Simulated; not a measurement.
# LaPtGe (I4_1md): equation of state, part 3 of 4

How stiff is LaPtGe (I4_1md)? Energies and pressures are computed at volumes on both sides of the relaxed cell and fitted.

DFT PBE, scalar-relativistic, plane waves, PAW.

## (4) At 0.960 of the relaxed volume

Input file input.yaml:

```yaml
crystal:
  lattice:
    - [-2.1181898841, 2.1181898841, 7.4986020643]
    - [2.1181898841, -2.1181898841, 7.4986020643]
    - [2.1181898841, 2.1181898841, -7.4986020643]
  atoms:
    - { symbol: La, position: [0.4998261401, 0.9998261401, 0.5] }
    - { symbol: La, position: [0.7498261401, 0.7498261401, 0.0] }
    - { symbol: Ge, position: [0.919347278, 0.419347278, 0.5] }
    - { symbol: Ge, position: [0.169347278, 0.169347278, 0.0] }
    - { symbol: Pt, position: [0.0848255819, 0.5848255819, 0.5] }
    - { symbol: Pt, position: [0.3348255819, 0.3348255819, 0.0] }
basis:
  ecutwfc: 420
  ecutrho_ratio: 4
kpoints:
  mp_grid: { grid: [14, 14, 14] }
hamiltonian:
  xc: pbe
scf:
  occupations: { method: gaussian, width: 0.05 }
output:
  forces: true
  stress: true
  eigenvalues: true
relax:
  f_tol: 0.01
  max_steps: 40
  cell: { stress_tol: 0.1, fix: [volume] }
```

On the command line:

```
$ dft run input.yaml --threads 4 --pin off --max-ram 10240MiB --backend cpu --events-out ev --progress --plain --runs-dir out
```

Output:

```text
Warning: RAYON_NUM_THREADS=4 ignored (pool sized by the plan → 4); use --threads N
basis.fft_grid_basis auto: the FFT boxes are laid along the combinations [[1, 0, 1], [0, 1, 1], [0, 0, 1]] of the cell's own vectors, 4.236, 4.236 and 8.075 Å long. The dense box has 30×30×54 points. Along the cell's own vectors, as sized, it would have 54×54×54, 3.24 times as many. Of the 8 symmetry operations that the crystal satisfies within crystal.symmetry.tolerance (time reversal apart; of a slab, those that keep its plane) the dense box along the cell's own vectors carries 8, and the one as laid loses 6 of those. basis.fft_grid_basis: typed keeps the cell's own vectors: state it where this run's energies or levels are differenced outside the engine with another run's, or held beside a run that keeps those vectors.
Engine: dft, aarch64-unknown-linux-gnu
Pseudopotentials: kind: paw
Pseudopotential: La, paw, valence charge 11, recommended cutoff 420 eV (normal), La.paw
Pseudopotential: Ge, paw, valence charge 14, recommended cutoff 420 eV (normal), Ge.paw
Pseudopotential: Pt, paw, valence charge 18, recommended cutoff 420 eV (normal), Pt.paw
Functional definition: PBE
  parameter kappa = 0.804
  parameter beta = 0.06672455060314922
  exchange = pbe_x(kappa = kappa, mu = beta*pi^2/3)
  correlation = pbe_c(beta = beta)
Crystal: 6 atoms, lattice volume = 134.577 Å³
Basis set: ecut = 420 eV, 2601 PW (Γ), FFT grids on a1+a3, a2+a3, a3, exchange–correlation on 60×60×108 points (8 copies of the dense FFT grid, shifted against one another)
Bands: 52, of which v1, the nominal top of the filled ones, is band 43 counted from 1 (42 counted from 0)
Symmetry: 8 space group operations
Space group: I41md (ITA 109), of the structure as read, at distance tolerance 5.1e-5 Å
k-points: 244 of 2744 (time reversal used)
Non-local potential: La, projectors of the file, l = 0: 3, l = 1: 2, l = 2: 2, l = 3: 3
Non-local potential: Ge, projectors of the file, l = 0: 2, l = 1: 2, l = 2: 3, l = 3: 1
Non-local potential: Pt, projectors of the file, l = 0: 3, l = 1: 2, l = 2: 2, l = 3: 1
PAW form: soft (Blöchl's): semilocal exchange-correlation on the pseudo side does not see the compensation charge
PAW one-centre angular grid: La, 590 points (default); XC on 64 Gauss nodes
PAW one-centre angular grid: Ge, 590 points (default); XC on 64 Gauss nodes
PAW one-centre angular grid: Pt, 590 points (default); XC on 64 Gauss nodes
Initial density: superposition of atomic densities (neutral atoms: chi_scale 0, normalization atom), corrected by the library's trained network
Initial wavefunctions: pseudopotential atomic-orbital guess
Functional: x = pbe(κ = 0.804, μ = 0.2195149727645171), c = pbe(β = 0.06672455060314922)
SCF iter   1: F=—  HF=-46142.673108 eV  |F-HF|=—  |Δ(HF+E_count)|=         —  Δρ=3.54e-3  dr2=2.23e-2  ethr=1.77e-3  ⟨swp⟩=5.9  Hψ=47776  notcnv=0  defer=16
preconditioner: auto → Kerker (q_TF=auto, 2.532 Å⁻¹)  [metal: Δε(μ)=0.002 eV  Ē_g=13.833 eV  σ=0.050 eV  W_gap=0.02  n_scr=34 (ndim 8)  ℏωp=26.0 eV  f_vac=0.000  D(μ)=4.67/eV (n_scr^D=32)]
SCF iter   2: F=—  HF=-46142.672145 eV  |F-HF|=—  |Δ(HF+E_count)|=   9.63e-4  Δρ=1.88e-3  dr2=6.30e-3  ethr=2.59e-5  ⟨swp⟩=2.8  Hψ=25833  notcnv=0  defer=130
SCF iter   3: F=—  HF=-46142.671586 eV  |F-HF|=—  |Δ(HF+E_count)|=   5.59e-4  Δρ=8.53e-4  dr2=2.03e-3  ethr=7.32e-6  ⟨swp⟩=2.0  Hψ=14075  notcnv=0  defer=130
SCF iter   4: F=—  HF=-46142.671206 eV  |F-HF|=—  |Δ(HF+E_count)|=   3.80e-4  Δρ=2.63e-4  dr2=1.18e-4  ethr=2.36e-6  ⟨swp⟩=2.0  Hψ=19359  notcnv=0  defer=130
SCF iter   5: F=—  HF=-46142.671197 eV  |F-HF|=—  |Δ(HF+E_count)|=   9.50e-6  Δρ=7.21e-5  dr2=1.16e-5  ethr=1.37e-7  ⟨swp⟩=2.0  Hψ=19195  notcnv=0  defer=130
SCF iter   6: F=—  HF=-46142.671194 eV  |F-HF|=—  |Δ(HF+E_count)|=   3.09e-6  Δρ=1.50e-5  dr2=2.95e-7  ethr=1.35e-8  ⟨swp⟩=2.0  Hψ=19336  notcnv=0  defer=231
SCF iter   7: F=-46142.671194 eV  HF=-46142.671194 eV  |F-HF|=2.55e-8  |Δ(HF+E_count)|=   1.51e-7  Δρ=4.30e-6  dr2=2.42e-8  ethr=1.16e-10  ⟨swp⟩=12.4  Hψ=66103  notcnv=0
SCF 1 converged in 7 iterations: F = -46142.671194 eV  dr2 = 2.42e-8
relax step   1: F+E_penalty+E_count = -46142.67119391 eV  Δ(F+E_penalty+E_count) = +0.000e0 eV  max|allowed force component| = 5.390e-3 eV/Å  Δτ_max = 0.0000 Å  P = +4.426 GPa  Ω = 134.577 Å³  fix = [volume]  reactions: volume +4.426 GPa  (7 SCF iters, dr2 threshold 1.00e-7 eV, accepted)
Basis set: ecut = 420 eV, 2589 PW (Γ), FFT grids on a1+a3, a2+a3, a3, exchange–correlation on 60×60×108 points (8 copies of the dense FFT grid, shifted against one another)
Initial density: handed on by an earlier stage of this run
Initial wavefunctions: those handed on with the density
iter 1 solved again at ethr=2.42e-7 eV; its pass at ethr=3.10e-3 eV (dr2=2.08e-4 eV) is discarded
SCF iter   1: F=—  HF=-46142.671649 eV  |F-HF|=—  |Δ(HF+E_count)|=         —  Δρ=3.23e-4  dr2=1.22e-4  ethr=2.42e-7  ⟨swp⟩=3.0  Hψ=74355  notcnv=0
preconditioner: auto → Kerker (q_TF=auto, 2.532 Å⁻¹)  [metal: Δε(μ)=0.003 eV  Ē_g=13.802 eV  σ=0.050 eV  W_gap=0.03  n_scr=34 (ndim 8)  ℏωp=26.0 eV  f_vac=0.000  D(μ)=4.72/eV (n_scr^D=34)]
SCF iter   2: F=—  HF=-46142.671634 eV  |F-HF|=—  |Δ(HF+E_count)|=   1.41e-5  Δρ=1.96e-4  dr2=5.63e-5  ethr=1.42e-7  ⟨swp⟩=1.0  Hψ=12692  notcnv=0
SCF iter   3: F=—  HF=-46142.671621 eV  |F-HF|=—  |Δ(HF+E_count)|=   1.38e-5  Δρ=3.55e-5  dr2=1.78e-6  ethr=6.55e-8  ⟨swp⟩=2.2  Hψ=20725  notcnv=0
SCF iter   4: F=—  HF=-46142.671620 eV  |F-HF|=—  |Δ(HF+E_count)|=   1.13e-7  Δρ=1.48e-5  dr2=4.58e-7  ethr=2.07e-9  ⟨swp⟩=2.0  Hψ=22949  notcnv=0
SCF iter   5: F=-46142.671620 eV  HF=-46142.671620 eV  |F-HF|=1.11e-8  |Δ(HF+E_count)|=   1.01e-7  Δρ=4.95e-6  dr2=4.14e-8  ethr=1.47e-10  ⟨swp⟩=7.6  Hψ=58517  notcnv=0
SCF 2 converged in 5 iterations: F = -46142.671620 eV  dr2 = 4.14e-8
relax step   2: F+E_penalty+E_count = -46142.67162039 eV  Δ(F+E_penalty+E_count) = -4.265e-4 eV  max|allowed force component| = 1.204e-2 eV/Å  Δτ_max = 0.0018 Å  P = +4.381 GPa  Ω = 134.577 Å³  energy of the carried Pulay correction = -4.924e-6 eV  fix = [volume]  reactions: volume +4.381 GPa  (5 SCF iters, dr2 threshold 1.27e-7 eV, accepted)
iter 1 solved again at ethr=1.12e-7 eV; its pass at ethr=3.10e-3 eV (dr2=9.61e-5 eV) is discarded
SCF iter   1: F=—  HF=-46142.671707 eV  |F-HF|=—  |Δ(HF+E_count)|=         —  Δρ=2.99e-4  dr2=1.05e-4  ethr=1.12e-7  ⟨swp⟩=2.5  Hψ=63675  notcnv=0
preconditioner: auto → Kerker (q_TF=auto, 2.532 Å⁻¹)  [metal: Δε(μ)=0.001 eV  Ē_g=13.802 eV  σ=0.050 eV  W_gap=0.01  n_scr=34 (ndim 8)  ℏωp=26.0 eV  f_vac=0.000  D(μ)=4.78/eV (n_scr^D=34)]
SCF iter   2: F=—  HF=-46142.671693 eV  |F-HF|=—  |Δ(HF+E_count)|=   1.35e-5  Δρ=1.77e-4  dr2=4.45e-5  ethr=1.12e-7  ⟨swp⟩=1.0  Hψ=12688  notcnv=0
SCF iter   3: F=—  HF=-46142.671680 eV  |F-HF|=—  |Δ(HF+E_count)|=   1.32e-5  Δρ=3.44e-5  dr2=3.02e-6  ethr=5.17e-8  ⟨swp⟩=2.0  Hψ=19534  notcnv=0
SCF iter   4: F=—  HF=-46142.671674 eV  |F-HF|=—  |Δ(HF+E_count)|=   5.60e-6  Δρ=1.68e-5  dr2=5.13e-7  ethr=3.51e-9  ⟨swp⟩=2.1  Hψ=23154  notcnv=0
SCF iter   5: F=—  HF=-46142.671674 eV  |F-HF|=—  |Δ(HF+E_count)|=   2.66e-8  Δρ=4.36e-6  dr2=1.92e-8  ethr=5.97e-10  ⟨swp⟩=2.0  Hψ=20780  notcnv=0
SCF iter   6: F=-46142.671674 eV  HF=-46142.671674 eV  |F-HF|=5.02e-9  |Δ(HF+E_count)|=  4.66e-10  Δρ=2.06e-6  dr2=5.12e-9  ethr=1.05e-11  ⟨swp⟩=7.4  Hψ=59983  notcnv=0
SCF 3 converged in 6 iterations: F = -46142.671674 eV  dr2 = 5.12e-9
relax step   3: F+E_penalty+E_count = -46142.67167435 eV  Δ(F+E_penalty+E_count) = -5.397e-5 eV  max|allowed force component| = 3.103e-3 eV/Å  Δτ_max = 0.0034 Å  P = +4.367 GPa  Ω = 134.577 Å³  energy of the carried Pulay correction = -6.292e-6 eV  fix = [volume]  reactions: volume +4.367 GPa  (6 SCF iters, dr2 threshold 9.05e-9 eV, accepted)
Basis set: ecut = 420 eV, 2589 PW (Γ), FFT grids on a1+a3, a2+a3, a3, exchange–correlation on 60×60×120 points (8 copies of the dense FFT grid, shifted against one another)
Initial wavefunctions: pseudopotential atomic-orbital guess (no wavefunctions were taken with the density)
iter 1 solved again at ethr=1.65e-7 eV; its pass at ethr=3.10e-3 eV (dr2=1.42e-4 eV) is discarded
SCF iter   1: F=—  HF=-46142.671417 eV  |F-HF|=—  |Δ(HF+E_count)|=         —  Δρ=1.78e-4  dr2=8.98e-7  ethr=1.65e-7  ⟨swp⟩=4.0  Hψ=89195  notcnv=0
preconditioner: auto → Kerker (q_TF=auto, 2.532 Å⁻¹)  [metal: Δε(μ)=0.001 eV  Ē_g=13.802 eV  σ=0.050 eV  W_gap=0.01  n_scr=34 (ndim 8)  ℏωp=26.0 eV  f_vac=0.000  D(μ)=4.77/eV (n_scr^D=34)]
SCF iter   2: F=—  HF=-46142.671615 eV  |F-HF|=—  |Δ(HF+E_count)|=   1.98e-4  Δρ=9.04e-5  dr2=2.30e-7  ethr=1.04e-9  ⟨swp⟩=2.2  Hψ=19760  notcnv=0
SCF iter   3: F=—  HF=-46142.671683 eV  |F-HF|=—  |Δ(HF+E_count)|=   6.82e-5  Δρ=2.35e-6  dr2=4.90e-9  ethr=2.68e-10  ⟨swp⟩=1.9  Hψ=14785  notcnv=0
SCF iter   4: F=—  HF=-46142.671683 eV  |F-HF|=—  |Δ(HF+E_count)|=   1.89e-8  Δρ=3.93e-7  dr2=2.73e-10  ethr=5.69e-12  ⟨swp⟩=2.2  Hψ=23591  notcnv=0
SCF iter   5: F=-46142.671683 eV  HF=-46142.671683 eV  |F-HF|=8.00e-11  |Δ(HF+E_count)|=  5.09e-11  Δρ=2.25e-7  dr2=1.08e-10  ethr=1.00e-12  ⟨swp⟩=8.4  Hψ=53742  notcnv=0
SCF 4 converged in 5 iterations: F = -46142.671683 eV  dr2 = 1.08e-10
relax step   4: F+E_penalty+E_count = -46142.67168310 eV  Δ(F+E_penalty+E_count) = -8.742e-6 eV  max|allowed force component| = 3.117e-3 eV/Å  Δτ_max = 0.0000 Å  P = +4.367 GPa  Ω = 134.577 Å³  fix = [volume]  reactions: volume +4.367 GPa  stress off target by 2.74e-3 GPa on what of the cell is left free  SCF on the basis re-selected at this cell (its energy is not comparable with the rows above)  (5 SCF iters)
basis re-selected at this cell: Δ(F+E_penalty+E_count) = -8.742e-6 eV, ΔP = -0.000 GPa vs the last step (what re-selecting the basis moved, of the pressure what is left beyond the Pulay correction that the steps carried, after the strain that the cell walked since its last selection, with what the two solves' SCF thresholds leave and, on support functions, any second-order correction that the steps lacked; it is no measure of the basis error at this ecutwfc). The dense FFT grid was sized anew with the basis: this SCF ran on 30×30×60 points, the steps before it on 30×30×54, so part of this shift can come from that change (see relax.cell in the input reference). This SCF's stress stands 2.74e-3 GPa from its target on what of the cell is left free (relax.cell.stress_tol is 1.00e-1 GPa) and its largest allowed force component is 3.12e-3 eV/Å (relax.f_tol is 1.00e-2 eV/Å): within both
SCF converged after 5 iterations
Free energy (F): -46142.671683 eV
Harris-Foulkes:  -46142.671683 eV  (|F-HF|=8.00e-11)
Internal energy: -46142.665714 eV  (E = F + TS)
E sigma→0 (E₀):  -46142.668699 eV
Entropy (-TS):   -0.005969 eV (-0.995 meV/atom)
Fermi energy:    14.306691 eV
--- Per-component energies (eV) ---
  E_band       = -726.854858
  E_kinetic    = 1890.034070
  E_local      = -10026.710362  (includes V_loc(G=0)·N_el)
  E_nonlocal   = 1427.805162
  E_hartree    = 4176.492251
  E_xc         = -957.821804
  E_vxc        = -1035.904236  (∫ρ·V_xc dr)
  E_paw        = -33783.070140  (= ΣΔE_a)
  E_vpaw       = -1335.065403  (= ΣTr[D̂ρ^β])
  E_aug_tail   = 0.001032  (compensation charges beyond the density's cutoff)
  E_ewald      = -8869.395925
  E_smearing   = -0.005969  (= −TS)
  E_closure    = -0.000000  (closes the sum)
  Σ components = -46142.671683   (vs F -46142.671683, Δ=0.00e0)
--- Forces (eV/Å), atoms counted from 1 ---
  atom   1  La    -0.00000000    -0.00000000    -0.00261935
  atom   2  La    -0.00000000    -0.00000000    -0.00261935
  atom   3  Ge     0.00000000     0.00000000     0.00311738
  atom   4  Ge    -0.00000000     0.00000000     0.00311738
  atom   5  Pt     0.00000000     0.00000000    -0.00049693
  atom   6  Pt     0.00000000     0.00000000    -0.00049693
  max |Σ_I F_I| component: 2.20e-6 eV/Å
--- Stress (GPa, compression-positive) ---
        4.368366       0.000000       0.000000
        0.000000       4.368366      -0.000000
        0.000000      -0.000000       4.364257
  P = ⅓ Tr σ = 4.3670 GPa (43.670 kbar)
--- Band table (eV; the first three rows and the last of 244) ---
  k-point 0: bands = ["-84.1334", "-84.1334", "-38.4301", "-38.4285", "-38.4206", "-38.4206", "-38.2699", "-38.2699", "-18.1807", "-18.1522", "-9.7020", "-9.6993", "-9.6889", "-9.6883", "-9.6836", "-9.6836", "-9.6836", "-9.6799", "-9.6799", "-9.6751", "-2.2543", "-1.8449", "-1.8449", "-1.8101", "-1.7975", "-1.7975", "4.2345", "5.7207", "8.9916", "9.3889", "10.0364", "10.0364", "10.4284", "10.6006", "10.9359", "10.9359", "10.9466", "11.1216", "11.4139", "14.0141", "14.0141", "14.4813", "14.7147", "14.7351", "14.7351", "15.0875", "16.3380", "16.3653", "16.3653", "16.5001", "16.5125", "16.5993"]
  k-point 1: bands = ["-84.1334", "-84.1334", "-38.4300", "-38.4285", "-38.4206", "-38.4206", "-38.2699", "-38.2699", "-18.1784", "-18.1508", "-9.7017", "-9.6990", "-9.6892", "-9.6884", "-9.6837", "-9.6835", "-9.6833", "-9.6802", "-9.6802", "-9.6750", "-2.2403", "-1.8699", "-1.8606", "-1.8266", "-1.8140", "-1.8001", "4.3365", "5.7240", "9.0593", "9.4248", "9.9597", "10.0598", "10.4527", "10.5967", "10.7976", "10.9545", "11.1113", "11.1311", "11.3944", "13.6390", "13.9602", "14.4528", "14.4663", "14.5624", "15.1913", "15.2678", "16.3061", "16.3072", "16.4009", "16.4835", "16.5185", "16.5939"]
  k-point 2: bands = ["-84.1334", "-84.1334", "-38.4299", "-38.4286", "-38.4208", "-38.4208", "-38.2701", "-38.2701", "-18.1720", "-18.1473", "-9.7009", "-9.6984", "-9.6896", "-9.6888", "-9.6843", "-9.6833", "-9.6830", "-9.6810", "-9.6809", "-9.6749", "-2.2019", "-1.9324", "-1.9032", "-1.8817", "-1.8574", "-1.7976", "4.6020", "5.7311", "9.2062", "9.5259", "9.8083", "10.1592", "10.5041", "10.5246", "10.8337", "10.9693", "11.1042", "11.1769", "11.4456", "13.1385", "13.4987", "14.0463", "14.3473", "14.6762", "15.5591", "15.6990", "16.1264", "16.2792", "16.3902", "16.4324", "16.5309", "16.5940"]
  k-point 243: bands = ["-84.1334", "-84.1334", "-38.4293", "-38.4293", "-38.4206", "-38.4206", "-38.2699", "-38.2699", "-18.1665", "-18.1665", "-9.7011", "-9.7011", "-9.6886", "-9.6886", "-9.6832", "-9.6832", "-9.6803", "-9.6803", "-9.6789", "-9.6789", "-2.0440", "-2.0440", "-1.8578", "-1.8578", "-1.7840", "-1.7840", "4.9083", "4.9083", "9.2268", "9.2268", "9.9393", "9.9393", "10.5739", "10.5739", "11.0319", "11.0319", "11.0648", "11.0648", "12.4940", "12.4940", "14.0117", "14.0117", "14.7615", "14.7615", "15.1246", "15.1246", "16.3859", "16.3859", "16.4928", "16.4928", "16.5236", "16.5236"]
--- Relaxed structure (3 steps of the walk, 3 accepted, 1 SCFs on fresh bases) ---
  F+E_penalty+E_count = -46142.67168310 eV   max|allowed force component| = 3.117e-3 eV/Å   (the final SCF, on the basis selected at the relaxed cell)
  cell:  # Å, volume = 134.5768 Å³
    - [-2.1146924486781837, 2.1146924486781837, 7.52342606520027]
    - [2.1146924486781837, -2.1146924486781837, 7.52342606520027]
    - [2.1146924486781837, 2.1146924486781837, -7.52342606520027]
  atoms:
    - { symbol: La, position: [0.5000610148547975, 1.0000610148547975, 0.5] }
    - { symbol: La, position: [0.7500610148547974, 0.7500610148547974, 4.230506748436292e-34] }
    - { symbol: Ge, position: [0.9194097944529727, 0.4194097944529725, 0.5000000000000001] }
    - { symbol: Ge, position: [0.1694097944529726, 0.1694097944529726, 8.420039271656349e-34] }
    - { symbol: Pt, position: [0.08452819069222986, 0.5845281906922298, 0.5] }
    - { symbol: Pt, position: [0.3345281906922299, 0.3345281906922299, -2.8644132884879496e-34] }
```

Run time: 3.5 min. Hardware: 4 threads of Arm Neoverse V1, shared host; peak memory 1.4 GiB.

How the relaxation went:

```tsv
step	energy from step 1 (meV/atom)	largest force component (eV/Å)	pressure (GPa)	volume (Å³/atom)
1	0.0	0.005	4.43	22.429
2	-0.1	0.012	4.38	22.429
3	-0.1	0.003	4.37	22.429
4	-0.1	0.003	4.37	22.429
```

Step 1 is the start. Step 4 repeats the geometry before it on a plane-wave basis chosen anew for the final cell, which leaves the energy as it was.

Result: volume 22.429 Å³/atom, pressure 4.37 GPa, a metal on this mesh.

(Continued in part 4 of 4.)
